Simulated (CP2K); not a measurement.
## Ge2W under changes of volume

One of the cells (15.049 Å³/atom); the others are scaled copies at fixed shape and fractional positions:

```xyz
3
Lattice="4.7211 0.0000 0.0000 2.3863 4.0736 0.0000 -3.5537 -2.0368 2.3476" Properties=species:S:1:pos:R:3 pbc="T T T"
W     0.0000    0.0000    0.0000
Ge    4.7385    2.7158    0.0000
Ge    2.3689    1.3577    0.0000
```

| Quantity | Value |
| --- | --- |
| Program | CP2K 2026.2 |
| Functional | PBE |
| Potentials or basis | POTENTIAL_UZH W GTH-PBE-q14, Ge GTH-PBE-q4; TZVP-MOLOPT-PBE-GTH basis |
| Density cutoff | 6123 eV |
| k mesh | 11 × 11 × 11 |
| Occupations | fermi-dirac, width 0.05 eV |
| Spin | no spin polarisation |

```csv
volume (Å³/atom),energy over the lowest point (meV/atom),pressure (GPa),largest force (eV/Å)
14.146,75.33,19.6,0.534
14.447,43.58,14.4,0.564
14.748,21.09,9.7,0.591
15.049,?,?,?
15.350,0.11,1.8,0.638
15.651,0.00,-1.6,0.659
15.952,5.84,-4.6,0.677
```

Problem. What does the run at 15.049 Å³/atom give?

Solution. Energy over the lowest point 6.89 meV/atom; pressure 5.5 GPa; largest force 0.615 eV/Å.

Worked out: A Birch-Murnaghan fit of order 3 (a polynomial in V^(-2/3)) to the other rows has its minimum at 15.50 Å³/atom with B0 = V·E''(V) = 172 GPa and B' = 4.6 at fixed shape and positions, which overstates the stiffness. It gives 6.89 meV/atom at 15.049 Å³/atom, against the run's 6.89, and -dE/dV = 5.5 GPa, against 5.5.

Energies are extrapolated to zero smearing.

Caveats: the cell's inner coordinates are idealised or old, which leaves forces on the atoms; the basis of atomic orbitals isn't converged, which shifts pressures, moduli and gaps.

Run times: 7 timed runs behind this (PBE single point; inputs of 3 atoms) took 92 s to 2 min of wall time each (median 96 s), on one thread of Arm Neoverse V1. Launch command: `OMP_NUM_THREADS=1 cp2k.psmp -i ge2w_eos.inp -o ge2w_eos.out`. The hosts were shared with other jobs.
